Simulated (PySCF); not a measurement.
# GaBr (GaBr): electronic excitations at several levels of theory

How much do the electronic excitations of GaBr (GaBr) (`[Ga][Br]`) depend on the level of theory, and what does each level cost?

The runs use PySCF 2.14.0, with density-fitted response routines of our own; the level of theory stands in each step. All values are computed, except where a source is named. Atoms are numbered from 0 throughout.

**What was measured.**

From Liu, Meijer, Perez-Rios, Phys. Chem. Chem. Phys. 22 (2020) 24191, for the gas: dipole moment 2.45 D.

The runs below are set against these values where they give the same quantity.

## (1) Starting geometry

2 atoms, charge 0, multiplicity 1; geometry from: GFN2-xTB. The atoms were then displaced at random by about 0.03 Å, so the start is not that level's minimum.

Bonds of the start (Å): Ga0–Br1 2.48.

## (2) Relaxing the molecule at PBE0-D3(BJ)/def2-SVP

The job: settings as JSON, then the geometry in Å.

```
{"job": {"xc": "PBE0", "basis": "def2-SVP", "d3": "d3bj", "grid": 1, "shake": 0.03, "kind": "geom"}, "charge": 0, "multiplicity": 1}
Ga     1.264670    -0.083450     0.008050
Br    -1.214960    -0.004270    -0.030270
```

Launch:

```bash
OMP_NUM_THREADS=1 python probes_run.py task.json out
```

The driver reads the jobs from task.json and runs them one after another.

The program printed:

```text
step   0  E = -4497.96550668  max force = 0.017012
step   1  E = -4497.96736512  max force = 0.002752
step   2  E = -4497.96740732  max force = 0.000677
step   3  E = -4497.96740971  max force = 0.000130
optimisation converged
```

Run time: 4.5 s. Hardware: 1 thread of AMD EPYC 7R13, shared host; peak memory 0.28 GiB.

Step by step:

```csv
step,energy from step 0 (eV),largest force component (eV/Å)
0,0.0000,0.8748
1,-0.0506,0.1415
2,-0.0517,0.0348
3,-0.0518,0.0067
```

The bond:

```
   bond  before (Å)  after (Å)  change (Å)
Ga0–Br1       2.481      2.373      -0.108
```

The final coordinates are the input of the step that follows.

```csv
at the end point,value
point group (found at 0.08 Å tolerance),Cinfv
"rotational constants (GHz, main isotopes)","2.439, 2.439"
dipole moment (D),2.23
```

## (3) TDDFT and polarisability: HF/def2-SVPD

The job: settings as JSON, then the geometry in Å.

```
{"job": {"kind": "uv", "xc": "HF", "basis": "def2-SVPD", "ip": true}, "charge": 0, "multiplicity": 1}
Ga     1.210218    -0.089316     0.011857
Br    -1.160508     0.001596    -0.034077
```

Level: TDDFT HF/def2-SVPD, vertical, gas phase, core orbitals frozen in the response.

The program printed:

```text
final grid: 26368 points
cycle   1  E = -4495.1486417050  dE = -1.688e+00  |g| = 2.568e-01  |ddm| = 1.356e+00
cycle   2  E = -4495.1737746511  dE = -2.513e-02  |g| = 1.664e-01  |ddm| = 6.566e-01
cycle   3  E = -4495.1788961875  dE = -5.122e-03  |g| = 2.436e-02  |ddm| = 1.913e-01
cycle   4  E = -4495.1791932176  dE = -2.970e-04  |g| = 8.436e-03  |ddm| = 6.388e-02
cycle   5  E = -4495.1792577447  dE = -6.453e-05  |g| = 3.448e-03  |ddm| = 3.634e-02
cycle   6  E = -4495.1792631090  dE = -5.364e-06  |g| = 9.658e-04  |ddm| = 8.174e-03
cycle   7  E = -4495.1792641489  dE = -1.040e-06  |g| = 2.742e-04  |ddm| = 4.032e-03
cycle   8  E = -4495.1792642469  dE = -9.806e-08  |g| = 7.326e-05  |ddm| = 1.111e-03
cycle   9  E = -4495.1792642510  dE = -4.102e-09  |g| = 1.239e-05  |ddm| = 2.092e-04
cycle  10  E = -4495.1792642511  dE = -1.055e-10  |g| = 2.309e-06  |ddm| = 5.081e-05
converged SCF energy = -4495.1792642511

Static polarisability (au): isotropic 58.274, principal 50.147 50.147 74.530

Singlet excitations
state   eV       nm        f      main configurations
  1   4.7377    261.7   0.13152   H->L 0.96
  2   4.7377    261.7   0.13152   H->L+1 0.96
  3   6.5990    187.9   0.00000   H-1->L+1 0.40, H-2->L 0.39
  4   6.6007    187.8   0.00000   H-1->L 0.46, H-2->L+1 0.46
  5   6.6007    187.8   0.00000   H-2->L 0.47, H-1->L+1 0.46
  6   6.6988    185.1   0.36856   H->L+2 0.38, H->L+3 0.34, H-1->L 0.08
  7   7.1509    173.4   0.01373   H->L+2 0.56, H->L+3 0.17, H-1->L 0.09
  8   7.5778    163.6   0.82551   H->L+3 0.39, H-1->L 0.21, H-2->L+1 0.21
  9   8.2500    150.3   0.08554   H-1->L+3 0.86, H-1->L+12 0.10
 10   8.2500    150.3   0.08554   H-2->L+3 0.86, H-2->L+12 0.10

Triplet excitations (Tamm-Dancoff, eV): 2.6919 2.6919 5.3308 5.9741
Vertical ionisation energy (delta-SCF) = 8.6650 eV
```

Run time: 1.4 s. Hardware: 1 thread of AMD EPYC 7R13, shared host; peak memory 0.29 GiB.

The orbitals next to the gap, with their largest atomic shares:

| orbital | eV | atoms |
| --- | --- | --- |
| HOMO−3 | -14.20 | Br1 63 %, Ga0 37 % |
| HOMO−2 | -11.12 | Br1 92 %, Ga0 8 % |
| HOMO−1 | -11.12 | Br1 92 %, Ga0 8 % |
| HOMO | -9.38 | Ga0 67 %, Br1 33 % |
| LUMO | 0.78 | Ga0 81 %, Br1 19 % |
| LUMO+1 | 0.78 | Ga0 81 %, Br1 19 % |
| LUMO+2 | 1.61 | Ga0 95 %, Br1 5 % |

With each of the 10 states as a Gaussian band of 0.4 eV half-width at 1/e, the curve within the window shown has maxima at 262 nm (ε 11,000), 184 nm (ε 15,000), 164 nm (ε 34,000) L/(mol cm). Beyond the last state computed it falls off for lack of states. The curve at chosen wavelengths:

nm, ε (L/mol/cm) and a bar:
```
      145       4038 ####
      151       9603 ########
      157      20905 ##################
      163      34018 ##############################
      170      22272 ####################
      176      13237 ############
      182      14902 #############
      188      14102 ############
      194       8261 #######
      200       3132 ###
      207        642 #
      213        127 
      219         69 
      225        258 
      231        896 #
      237       2325 ##
      244       5097 ####
      250       7839 #######
      256       9938 #########
      262      10648 #########
      268       9853 #########
      274       8023 #######
      281       5490 #####
      287       3576 ###
      293       2146 ##
      299       1198 #
```

Further results of this job:

```csv
property,computed,measured
dipole moment (D),2.57,2.45
polarisability (Å³),8.64,–
HOMO–LUMO gap (eV),10.15,–
−ε(HOMO) (eV),9.38,–
```

Measured: gas; Liu, Meijer, Perez-Rios, Phys. Chem. Chem. Phys. 22 (2020) 24191.

## (4) Ultraviolet spectrum: LDA/def2-SVPD

The job: settings as JSON, then the geometry in Å.

```
{"job": {"kind": "uv", "xc": "LDA", "basis": "def2-SVPD", "ip": true}, "charge": 0, "multiplicity": 1}
Ga     1.210218    -0.089316     0.011857
Br    -1.160508     0.001596    -0.034077
```

Level: TDDFT LDA/def2-SVPD, vertical, gas phase, core orbitals frozen in the response.

The program printed:

```text
coarse grid: 14752 points
cycle   1  E = -4491.8975482859  dE = -1.526e+00  |g| = 6.559e-01  |ddm| = 1.317e+00
cycle   2  E = -4491.5647691812  dE =  3.328e-01  |g| = 1.283e+00  |ddm| = 1.874e+00
cycle   3  E = -4491.9301364724  dE = -3.654e-01  |g| = 3.139e-01  |ddm| = 1.628e+00
cycle   4  E = -4491.9573720293  dE = -2.724e-02  |g| = 5.236e-02  |ddm| = 4.630e-01
cycle   5  E = -4491.9581310562  dE = -7.590e-04  |g| = 8.337e-03  |ddm| = 6.781e-02
cycle   6  E = -4491.9581664997  dE = -3.544e-05  |g| = 1.494e-03  |ddm| = 2.024e-02
cycle   7  E = -4491.9581671540  dE = -6.543e-07  |g| = 3.510e-04  |ddm| = 2.049e-03
final grid: 26368 points
cycle   8  E = -4491.9581824017  dE =  1.235e-07  |g| = 6.692e-04  |ddm| = 1.274e-03
cycle   9  E = -4491.9581817878  dE =  6.139e-07  |g| = 1.475e-03  |ddm| = 2.830e-03
cycle  10  E = -4491.9581825748  dE = -7.870e-07  |g| = 1.210e-04  |ddm| = 1.976e-03
cycle  11  E = -4491.9581825778  dE = -2.956e-09  |g| = 8.254e-06  |ddm| = 1.065e-04
cycle  12  E = -4491.9581825778  dE = -1.728e-11  |g| = 1.507e-06  |ddm| = 7.773e-06
converged SCF energy = -4491.9581825778

Static polarisability (au): isotropic 58.407, principal 47.235 47.235 80.749

Singlet excitations
state   eV       nm        f      main configurations
  1   4.4385    279.3   0.05088   H->L 0.91
  2   4.4385    279.3   0.05089   H->L+1 0.91
  3   4.4915    276.0   0.00000   H-1->L+1 0.36, H-2->L 0.36, H-1->L 0.14
  4   4.5991    269.6   0.00000   H-2->L+1 0.48, H-1->L 0.48
  5   4.5991    269.6   0.00000   H-2->L 0.48, H-1->L+1 0.48
  6   5.2383    236.7   0.02526   H-2->L+1 0.30, H-1->L 0.30, H->L+2 0.13
  7   6.6721    185.8   0.01654   H-1->L+2 0.98
  8   6.6721    185.8   0.01654   H-2->L+2 0.98
  9   6.7280    184.3   0.35268   H->L+3 0.76, H->L+2 0.19
 10   6.9863    177.5   0.77963   H->L+2 0.57, H->L+3 0.24, H->L+9 0.08

Triplet excitations (Tamm-Dancoff, eV): 3.5090 3.5090 4.2631 4.3780
Vertical ionisation energy (delta-SCF) = 9.8706 eV
Vertical electron affinity (delta-SCF) = 0.1157 eV
```

Wall time 9.7 s (1 thread of AMD EPYC 7R13, shared host); peak memory 0.3 GiB.

In short: HOMO -6.62 eV, LUMO -2.74 eV; lowest singlet 4.44 eV.

## (5) Ultraviolet spectrum: PBE/def2-SVPD

The job: settings as JSON, then the geometry in Å.

```
{"job": {"kind": "uv", "xc": "PBE", "basis": "def2-SVPD", "ip": true}, "charge": 0, "multiplicity": 1}
Ga     1.210218    -0.089316     0.011857
Br    -1.160508     0.001596    -0.034077
```

Level: TDDFT PBE/def2-SVPD, vertical, gas phase, core orbitals frozen in the response.

The program printed:

```text
coarse grid: 14752 points
cycle   1  E = -4497.7915506310  dE = -1.531e+00  |g| = 5.960e-01  |ddm| = 1.325e+00
cycle   2  E = -4497.5015524161  dE =  2.900e-01  |g| = 1.184e+00  |ddm| = 1.807e+00
cycle   3  E = -4497.8261726442  dE = -3.246e-01  |g| = 2.660e-01  |ddm| = 1.506e+00
cycle   4  E = -4497.8453881854  dE = -1.922e-02  |g| = 4.559e-02  |ddm| = 3.908e-01
cycle   5  E = -4497.8459869866  dE = -5.988e-04  |g| = 6.213e-03  |ddm| = 5.793e-02
cycle   6  E = -4497.8460077421  dE = -2.076e-05  |g| = 1.116e-03  |ddm| = 1.573e-02
cycle   7  E = -4497.8460081506  dE = -4.085e-07  |g| = 2.420e-04  |ddm| = 1.732e-03
final grid: 26368 points
cycle   8  E = -4497.8460118785  dE =  5.172e-08  |g| = 4.431e-04  |ddm| = 8.882e-04
cycle   9  E = -4497.8460116318  dE =  2.467e-07  |g| = 9.349e-04  |ddm| = 1.857e-03
cycle  10  E = -4497.8460119559  dE = -3.242e-07  |g| = 8.637e-05  |ddm| = 1.277e-03
cycle  11  E = -4497.8460119571  dE = -1.179e-09  |g| = 7.850e-06  |ddm| = 6.132e-05
cycle  12  E = -4497.8460119571  dE = -1.455e-11  |g| = 1.073e-06  |ddm| = 6.935e-06
converged SCF energy = -4497.8460119571

Static polarisability (au): isotropic 59.301, principal 48.177 48.177 81.550

Singlet excitations
state   eV       nm        f      main configurations
  1   4.4307    279.8   0.05566   H->L 0.97
  2   4.4307    279.8   0.05566   H->L+1 0.97
  3   4.5378    273.2   0.00000   H-1->L 0.48, H-2->L+1 0.48
  4   4.6164    268.6   0.00000   H-2->L+1 0.46, H-1->L 0.46
  5   4.6164    268.6   0.00000   H-2->L 0.46, H-1->L+1 0.46
  6   5.2328    236.9   0.02124   H-2->L 0.41, H-1->L+1 0.41, H->L+2 0.13
  7   6.5820    188.4   0.21838   H->L+3 0.84, H->L+2 0.13
  8   6.6540    186.3   0.01450   H-1->L+2 0.99
  9   6.6540    186.3   0.01450   H-2->L+2 0.99
 10   6.8907    179.9   0.89552   H->L+2 0.64, H->L+3 0.15, H->L+9 0.08

Triplet excitations (Tamm-Dancoff, eV): 3.3456 3.3456 4.2563 4.3699
Vertical ionisation energy (delta-SCF) = 9.6013 eV
Vertical electron affinity (delta-SCF) = 0.0401 eV
```

Wall time 11 s (1 thread of AMD EPYC 7R13, shared host); peak memory 0.3 GiB.

This run: HOMO -6.44 eV, LUMO -2.55 eV; lowest singlet 4.43 eV.

## (6) TDDFT and polarisability: B3LYP/def2-SVPD

The job: settings as JSON, then the geometry in Å.

```
{"job": {"kind": "uv", "xc": "B3LYP", "basis": "def2-SVPD", "ip": true}, "charge": 0, "multiplicity": 1}
Ga     1.210218    -0.089316     0.011857
Br    -1.160508     0.001596    -0.034077
```

Level: TDDFT B3LYP/def2-SVPD, vertical, gas phase, core orbitals frozen in the response.

The program printed:

```text
coarse grid: 14752 points
cycle   1  E = -4498.5598450171  dE = -1.564e+00  |g| = 4.660e-01  |ddm| = 1.256e+00
cycle   2  E = -4498.4746067301  dE =  8.524e-02  |g| = 7.421e-01  |ddm| = 1.369e+00
cycle   3  E = -4498.6009810080  dE = -1.264e-01  |g| = 1.048e-01  |ddm| = 8.919e-01
cycle   4  E = -4498.6028232024  dE = -1.842e-03  |g| = 1.883e-02  |ddm| = 1.228e-01
cycle   5  E = -4498.6029160694  dE = -9.287e-05  |g| = 3.411e-03  |ddm| = 2.975e-02
cycle   6  E = -4498.6029197350  dE = -3.666e-06  |g| = 3.158e-04  |ddm| = 6.057e-03
final grid: 26368 points
cycle   7  E = -4498.6029121915  dE =  7.449e-10  |g| = 3.736e-04  |ddm| = 1.180e-03
cycle   8  E = -4498.6029121502  dE =  4.131e-08  |g| = 5.583e-04  |ddm| = 1.465e-03
cycle   9  E = -4498.6029122431  dE = -9.291e-08  |g| = 5.838e-05  |ddm| = 7.692e-04
cycle  10  E = -4498.6029122438  dE = -6.939e-10  |g| = 1.396e-05  |ddm| = 7.086e-05
converged SCF energy = -4498.6029122438

Static polarisability (au): isotropic 58.100, principal 47.548 47.548 79.202

Singlet excitations
state   eV       nm        f      main configurations
  1   4.5221    274.2   0.06270   H->L 0.79, H->L+1 0.19
  2   4.5221    274.2   0.06270   H->L+1 0.79, H->L 0.19
  3   4.8549    255.4   0.00000   H-1->L+1 0.27, H-2->L 0.27, H-1->L 0.23
  4   4.9315    251.4   0.00000   H-2->L+1 0.49, H-1->L 0.49
  5   4.9315    251.4   0.00000   H-2->L 0.49, H-1->L+1 0.49
  6   5.5206    224.6   0.01126   H-2->L+1 0.22, H-1->L 0.22, H-2->L 0.20
  7   6.7519    183.6   0.33372   H->L+3 0.68, H->L+2 0.28
  8   6.9292    178.9   0.02048   H-1->L+2 0.96
  9   6.9292    178.9   0.02049   H-2->L+2 0.96
 10   7.0466    175.9   0.82352   H->L+2 0.53, H->L+3 0.31

Triplet excitations (Tamm-Dancoff, eV): 3.4178 3.4179 4.5927 4.7024
Vertical ionisation energy (delta-SCF) = 9.7185 eV
Vertical electron affinity (delta-SCF) = 0.0579 eV
```

It took 9.1 s on 1 thread of AMD EPYC 7R13, shared host; peak memory 0.35 GiB.

This run: HOMO -7.24 eV, LUMO -2.06 eV; lowest singlet 4.52 eV.

## (7) Excited states and response: PBE0/def2-SVPD

The job: settings as JSON, then the geometry in Å.

```
{"job": {"kind": "uv", "xc": "PBE0", "basis": "def2-SVPD", "ip": true}, "charge": 0, "multiplicity": 1}
Ga     1.210218    -0.089316     0.011857
Br    -1.160508     0.001596    -0.034077
```

Method: TDDFT PBE0/def2-SVPD, vertical, gas phase, core orbitals frozen in the response.

The program printed:

```text
coarse grid: 14752 points
cycle   1  E = -4497.9322456072  dE = -1.576e+00  |g| = 4.120e-01  |ddm| = 1.314e+00
cycle   2  E = -4497.8832168375  dE =  4.903e-02  |g| = 6.150e-01  |ddm| = 1.252e+00
cycle   3  E = -4497.9697246912  dE = -8.651e-02  |g| = 6.768e-02  |ddm| = 7.293e-01
cycle   4  E = -4497.9702434072  dE = -5.187e-04  |g| = 1.345e-02  |ddm| = 6.593e-02
cycle   5  E = -4497.9702854093  dE = -4.200e-05  |g| = 3.500e-03  |ddm| = 2.218e-02
cycle   6  E = -4497.9702898173  dE = -4.408e-06  |g| = 1.853e-04  |ddm| = 6.283e-03
final grid: 26368 points
cycle   7  E = -4497.9702943669  dE = -1.527e-08  |g| = 1.430e-04  |ddm| = 5.446e-04
cycle   8  E = -4497.9702943673  dE = -4.184e-10  |g| = 1.568e-04  |ddm| = 3.425e-04
cycle   9  E = -4497.9702943709  dE = -3.587e-09  |g| = 1.480e-05  |ddm| = 1.457e-04
cycle  10  E = -4497.9702943709  dE = -5.457e-11  |g| = 1.630e-06  |ddm| = 1.382e-05
converged SCF energy = -4497.9702943709

Static polarisability (au): isotropic 58.037, principal 47.907 47.907 78.296

Singlet excitations
state   eV       nm        f      main configurations
  1   4.5749    271.0   0.07329   H->L 0.98
  2   4.5749    271.0   0.07330   H->L+1 0.98
  3   5.0934    243.4   0.00000   H-1->L 0.47, H-2->L+1 0.47
  4   5.1528    240.6   0.00000   H-2->L+1 0.45, H-1->L 0.45
  5   5.1528    240.6   0.00000   H-2->L 0.45, H-1->L+1 0.45
  6   5.7104    217.1   0.00565   H-2->L 0.39, H-1->L+1 0.39, H->L+2 0.16
  7   6.8662    180.6   0.41411   H->L+3 0.59, H->L+2 0.34
  8   7.1648    173.0   0.02560   H-1->L+2 0.94
  9   7.1648    173.0   0.02560   H-2->L+2 0.94
 10   7.1715    172.9   0.79179   H->L+2 0.45, H->L+3 0.39

Triplet excitations (Tamm-Dancoff, eV): 3.2848 3.2848 4.7627 4.9073
Vertical ionisation energy (delta-SCF) = 9.6169 eV
Vertical electron affinity (delta-SCF) = 0.1101 eV
```

Wall time 6.5 s (1 thread of AMD EPYC 7R13, shared host); peak memory 0.35 GiB.

In short: HOMO -7.39 eV, LUMO -1.84 eV; lowest singlet 4.57 eV.

## (8) Excited states and response: BHandHLYP/def2-SVPD

The job: settings as JSON, then the geometry in Å.

```
{"job": {"kind": "uv", "xc": "BHandHLYP", "basis": "def2-SVPD", "ip": true}, "charge": 0, "multiplicity": 1}
Ga     1.210218    -0.089316     0.011857
Br    -1.160508     0.001596    -0.034077
```

With the program's defaults for keys left out, this is: TDDFT BHandHLYP/def2-SVPD, vertical, gas phase, core orbitals frozen in the response.

The program printed:

```text
coarse grid: 14752 points
cycle   1  E = -4498.4558259120  dE = -1.611e+00  |g| = 3.301e-01  |ddm| = 1.255e+00
cycle   2  E = -4498.4564554259  dE = -6.295e-04  |g| = 3.861e-01  |ddm| = 9.739e-01
cycle   3  E = -4498.4892492494  dE = -3.279e-02  |g| = 2.796e-02  |ddm| = 4.349e-01
cycle   4  E = -4498.4893513746  dE = -1.021e-04  |g| = 4.026e-03  |ddm| = 2.975e-02
cycle   5  E = -4498.4893588484  dE = -7.474e-06  |g| = 1.336e-03  |ddm| = 1.258e-02
final grid: 26368 points
cycle   6  E = -4498.4893534661  dE = -3.722e-07  |g| = 1.227e-03  |ddm| = 4.172e-03
cycle   7  E = -4498.4893535449  dE = -7.881e-08  |g| = 1.195e-03  |ddm| = 2.723e-03
cycle   8  E = -4498.4893537848  dE = -2.398e-07  |g| = 6.635e-05  |ddm| = 1.275e-03
cycle   9  E = -4498.4893537864  dE = -1.582e-09  |g| = 3.015e-05  |ddm| = 1.322e-04
cycle  10  E = -4498.4893537867  dE = -3.593e-10  |g| = 1.038e-05  |ddm| = 7.119e-05
converged SCF energy = -4498.4893537867

Static polarisability (au): isotropic 57.120, principal 47.586 47.586 76.189

Singlet excitations
state   eV       nm        f      main configurations
  1   4.6682    265.6   0.08462   H->L+1 0.51, H->L 0.47
  2   4.6682    265.6   0.08462   H->L 0.51, H->L+1 0.47
  3   5.5147    224.8   0.00000   H-1->L+1 0.46, H-2->L 0.46
  4   5.5730    222.5   0.00000   H-2->L+1 0.37, H-1->L 0.37, H-2->L 0.12
  5   5.5730    222.5   0.00000   H-2->L 0.37, H-1->L+1 0.37, H-1->L 0.12
  6   6.0861    203.7   0.00075   H-2->L+1 0.35, H-1->L 0.35, H->L+2 0.16
  7   6.9808    177.6   0.42794   H->L+2 0.71, H->L+3 0.20
  8   7.2899    170.1   0.79239   H->L+3 0.72, H->L+2 0.11
  9   7.4788    165.8   0.03576   H-1->L+2 0.50, H-1->L+3 0.44
 10   7.4788    165.8   0.03576   H-2->L+2 0.50, H-2->L+3 0.44

Triplet excitations (Tamm-Dancoff, eV): 3.3263 3.3263 5.1919 5.3404
Vertical ionisation energy (delta-SCF) = 9.5818 eV
```

It took 5.2 s on 1 thread of AMD EPYC 7R13, shared host; peak memory 0.35 GiB.

This run: HOMO -8.22 eV, LUMO -1.11 eV; lowest singlet 4.67 eV.

## (9) TDDFT and polarisability: CAM-B3LYP/def2-SVPD

The job: settings as JSON, then the geometry in Å.

```
{"job": {"kind": "uv", "xc": "CAM-B3LYP", "basis": "def2-SVPD", "ip": true}, "charge": 0, "multiplicity": 1}
Ga     1.210218    -0.089316     0.011857
Br    -1.160508     0.001596    -0.034077
```

Level: TDDFT CAM-B3LYP/def2-SVPD, vertical, gas phase, core orbitals frozen in the response.

The program printed:

```text
coarse grid: 14752 points
cycle   1  E = -4498.7203540431  dE = -1.607e+00  |g| = 4.377e-01  |ddm| = 1.229e+00
cycle   2  E = -4498.7180407443  dE =  2.313e-03  |g| = 5.144e-01  |ddm| = 1.085e+00
cycle   3  E = -4498.7636464951  dE = -4.561e-02  |g| = 4.151e-02  |ddm| = 5.021e-01
cycle   4  E = -4498.7637912523  dE = -1.448e-04  |g| = 4.009e-03  |ddm| = 2.938e-02
cycle   5  E = -4498.7638006128  dE = -9.360e-06  |g| = 1.345e-03  |ddm| = 1.525e-02
final grid: 26368 points
cycle   6  E = -4498.7637906633  dE = -5.416e-07  |g| = 1.184e-03  |ddm| = 4.433e-03
cycle   7  E = -4498.7637907551  dE = -9.176e-08  |g| = 1.176e-03  |ddm| = 2.463e-03
cycle   8  E = -4498.7637909510  dE = -1.959e-07  |g| = 8.052e-05  |ddm| = 1.161e-03
cycle   9  E = -4498.7637909542  dE = -3.235e-09  |g| = 4.366e-05  |ddm| = 1.895e-04
cycle  10  E = -4498.7637909551  dE = -8.622e-10  |g| = 1.704e-05  |ddm| = 1.076e-04
converged SCF energy = -4498.7637909551

Static polarisability (au): isotropic 57.084, principal 47.149 47.149 76.955

Singlet excitations
state   eV       nm        f      main configurations
  1   4.5951    269.8   0.07101   H->L 0.49, H->L+1 0.49
  2   4.5951    269.8   0.07101   H->L+1 0.49, H->L 0.49
  3   5.2873    234.5   0.00000   H-1->L+1 0.47, H-2->L 0.47
  4   5.3684    231.0   0.00000   H-1->L 0.39, H-2->L+1 0.39, H-2->L 0.10
  5   5.3684    231.0   0.00000   H-2->L 0.39, H-1->L+1 0.39, H-1->L 0.10
  6   5.9185    209.5   0.00060   H-2->L+1 0.38, H-1->L 0.38, H->L+2 0.13
  7   6.9493    178.4   0.38887   H->L+2 0.73, H->L+3 0.19
  8   7.2481    171.1   0.83725   H->L+3 0.71, H->L+2 0.11
  9   7.2943    170.0   0.03627   H-1->L+3 0.53, H-1->L+2 0.41
 10   7.2943    170.0   0.03627   H-2->L+3 0.53, H-2->L+2 0.41

Triplet excitations (Tamm-Dancoff, eV): 3.3774 3.3774 5.0094 5.1351
Vertical ionisation energy (delta-SCF) = 9.7593 eV
Vertical electron affinity (delta-SCF) = 0.0903 eV
```

Run time: 8 s. Hardware: 1 thread of AMD EPYC 7R13, shared host; peak memory 0.35 GiB.

Key values: HOMO -8.61 eV, LUMO -0.92 eV; lowest singlet 4.60 eV.

[end of part 1 of 2]
